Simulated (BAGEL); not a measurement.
# CHFO (formyl fluoride) at HF/def2-TZVPP (density fitting with cc-pvqz-jkfit)

Aim: the electronic atomisation energy of CHFO (formyl fluoride) at HF/def2-TZVPP (density fitting with cc-pvqz-jkfit), from 5 runs. 

Program for the calculation: BAGEL 1.2.2.

8 further runs of the same task are left out: 8 set aside as unsound or not needed.

**Experimental background.**

From NIST CCCBDB, for the gas: dipole moment 2.02 D.

The runs below are set against these values where they give the same quantity.

### Step 1. Starting point

CHFO has 4 atoms, charge 0, and is taken as a singlet. As SMILES, `O=CF`. Geometry: relaxed at PBE0-D4/def2-TZVP.

Bond lengths: O1–C2 1.174 Å, C2–F3 1.336 Å, C2–H4 1.097 Å. Angles: O1–C2–F3 122.9°, O1–C2–H4 127.8°, F3–C2–H4 109.3°.

### Step 2. A single-point energy at HF/def2-TZVPP (density fitting with cc-pvqz-jkfit)

The input, input.json:

```json
{ "bagel": [

{
  "title": "molecule",
  "basis": "tzvpp",
  "df_basis": "cc-pvqz-jkfit",
  "angstrom": true,
  "geometry": [
    { "atom": "O", "xyz": [   -0.889340,    0.201180,    0.827740 ] },
    { "atom": "C", "xyz": [   -0.046400,    0.067520,    0.021620 ] },
    { "atom": "F", "xyz": [    0.585200,   -1.091810,   -0.181820 ] },
    { "atom": "H", "xyz": [    0.350540,    0.823120,   -0.667550 ] }
  ]
},
{
  "title": "hf"
},
{
  "title": "print",
  "file": "orbitals.molden",
  "orbitals": true
}

]}
```

Command:

```sh
$ BAGEL_NUM_THREADS=1 BAGEL input.json > input.out
```

The log of the run:

```text
* using 1 threads per process

  ===============================================================
  ===============================================================

  *** Geometry ***

  { "atom" : "O", "xyz" : [     -1.680609,      0.380175,      1.564202 ] },
  { "atom" : "C", "xyz" : [     -0.087683,      0.127594,      0.040856 ] },
  { "atom" : "F", "xyz" : [      1.105868,     -2.063222,     -0.343590 ] },
  { "atom" : "H", "xyz" : [      0.662425,      1.555471,     -1.261487 ] },

  Number of auxiliary basis functions:      369

  Since a DF basis is specified, we compute 2- and 3-index integrals:
    o Being stored without compression. Storage requirement is 0.034 GB

  Number of basis functions:      107
  Number of electrons      :       24

    * METHOD: MOLECULE                             0.16

  *** RHF ***

  === Nuclear Repulsion ===
    67.6655037812

      * DIIS with orbital gradients will be used.

  === RHF iteration (tzvpp) ===
      0       -212.60385477          0.02599851           0.04
      1       -212.72411993          0.02025390           0.04
      2       -212.84162019          0.00194452           0.04
      3       -212.84334147          0.00106465           0.04
      4       -212.84383986          0.00029235           0.04
      5       -212.84392058          0.00014018           0.04
      6       -212.84394043          0.00005721           0.04
      7       -212.84394418          0.00001095           0.04
      8       -212.84394425          0.00000487           0.04
      9       -212.84394426          0.00000220           0.04
     10       -212.84394426          0.00000048           0.04
     11       -212.84394426          0.00000022           0.04
     12       -212.84394426          0.00000005           0.04
     13       -212.84394426          0.00000002           0.03
     14       -212.84394426          0.00000001           0.04
    * SCF iteration converged.

    * Permanent dipole moment:
           (   -0.491680,    -0.475979,     0.679700) a.u.

    * METHOD: HF                                   0.64

    * METHOD: PRINT                                0.03

  ===============================================================
```

Wall time 1 s (1 thread of Arm Neoverse V1, shared host); peak memory 0.098 GiB.

### Step 3. The C atom at the same level

The input, input.json:

```json
{ "bagel": [

{
  "title": "molecule",
  "basis": "tzvpp",
  "df_basis": "cc-pvqz-jkfit",
  "angstrom": true,
  "geometry": [
    { "atom": "C", "xyz": [    0.000000,    0.000000,    0.000000 ] }
  ]
},
{ "title": "uhf", "nopen": 2 },
{ "title": "print", "file": "orbitals.molden", "orbitals": true }

]}
```

Run the same way, it converges to -37.69247 Eh (log not shown).

### Step 4. The F atom

The input, hf.json:

```json
{ "bagel": [

{
  "title": "molecule",
  "basis": "tzvpp",
  "df_basis": "cc-pvqz-jkfit",
  "angstrom": true,
  "geometry": [
    { "atom": "F", "xyz": [       0.000000,       0.000000,       0.000000 ] }
  ]
},

{ "title": "uhf", "nopen": 1 },

{ "title": "print", "file": "orbitals.molden", "orbitals": true }

]}
```

Run the same way, it converges to -99.41180 Eh (log not shown).

### Step 5. The H atom at the same level

The input, input.json:

```json
{ "bagel" : [

{
  "title" : "molecule",
  "basis" : "tzvpp",
  "df_basis" : "cc-pvqz-jkfit",
  "angstrom" : true,
  "geometry" : [
    { "atom" : "H", "xyz" : [    0.000000,    0.000000,    0.000000 ] }
  ]
},
{
  "title" : "uhf",
  "nopen" : 1
},
{
  "title" : "print",
  "file" : "orbitals.molden",
  "orbitals" : true
}

]}
```

Command:

```sh
$ BAGEL_NUM_THREADS=1 BAGEL input.json > input.out
```

The log of the run:

```text
* using 1 threads per process

  ===============================================================
  ===============================================================

  *** Geometry ***

  { "atom" : "H", "xyz" : [      0.000000,      0.000000,      0.000000 ] },

  Number of auxiliary basis functions:       51

  Since a DF basis is specified, we compute 2- and 3-index integrals:
    o Being stored without compression. Storage requirement is 0.000 GB

  Number of basis functions:       14
  Number of electrons      :        1

    * METHOD: MOLECULE                             0.01

  *** Open-shell HF ***

  === Nuclear Repulsion ===
     0.0000000000

      * DIIS with orbital gradients will be used.

  === UHF iteration (tzvpp) ===
      0         -0.48658668          0.01947502           0.00
      1         -0.49783514          0.00770019           0.00
      2         -0.49951533          0.00300945           0.00
      3         -0.49980981          0.00001430           0.00
      4         -0.49980983          0.00000249           0.00
      5         -0.49980983          0.00000000           0.00
    * SCF iteration converged.

    * S^2 (UHF) is 0.7500

    * Permanent dipole moment:
           (   -0.000000,     0.000000,     0.000000) a.u.

    * METHOD: UHF                                  0.01

    * METHOD: PRINT                                0.00

  ===============================================================
```

Wall time 0.14 s (1 thread of Arm Neoverse V1, shared host).

### Step 6. The O atom, same level

The input, input.json:

```json
{ "bagel": [

{
  "title": "molecule",
  "basis": "tzvpp",
  "df_basis": "cc-pvqz-jkfit",
  "angstrom": "true",
  "geometry": [
    { "atom": "O", "xyz": [    0.000000,    0.000000,    0.000000 ] }
  ]
},
{ "title": "uhf", "nopen": 2 },
{ "title": "print", "file": "orbitals.molden", "orbitals": "true" }

]}
```

Run the same way, it converges to -74.81562 Eh (log not shown).

### Step 7. Summary of results

Level: HF/def2-TZVPP (density fitting with cc-pvqz-jkfit).

| quantity | value |
| --- | --- |
| molecule: total energy | -212.84394 Eh |
| molecule: dipole moment | 2.45 D |
| molecule: HOMO energy | -13.96 eV |
| molecule: LUMO energy | 3.49 eV |
| molecule: HOMO–LUMO gap | 17.46 eV |
| C atom: total energy | -37.69247 Eh |
| C atom: dipole moment | 0.00 D |
| C atom: ⟨S²⟩ | 2.010 |
| F atom: total energy | -99.41180 Eh |
| F atom: dipole moment | 0.00 D |
| F atom: ⟨S²⟩ | 0.754 |
| H atom: total energy | -0.49981 Eh |
| H atom: dipole moment | 0.00 D |
| H atom: ⟨S²⟩ | 0.750 |
| O atom: total energy | -74.81562 Eh |
| O atom: dipole moment | 0.00 D |
| O atom: ⟨S²⟩ | 2.008 |
| electronic atomisation energy | 11.544 eV |

What this shows: Taking the molecule apart into free atoms costs 11.54 eV (266 kcal/mol), before zero-point energy and without spin-orbit coupling. Hartree–Fock lacks the correlation of the bonding pairs, which as a rule makes this value much too low; in minimal bases other errors can mask that. At HF/def2-TZVPP: Experiment gives 2.02 D for the dipole moment (NIST CCCBDB), so the computed value is 0.43 D (21 %) too high.
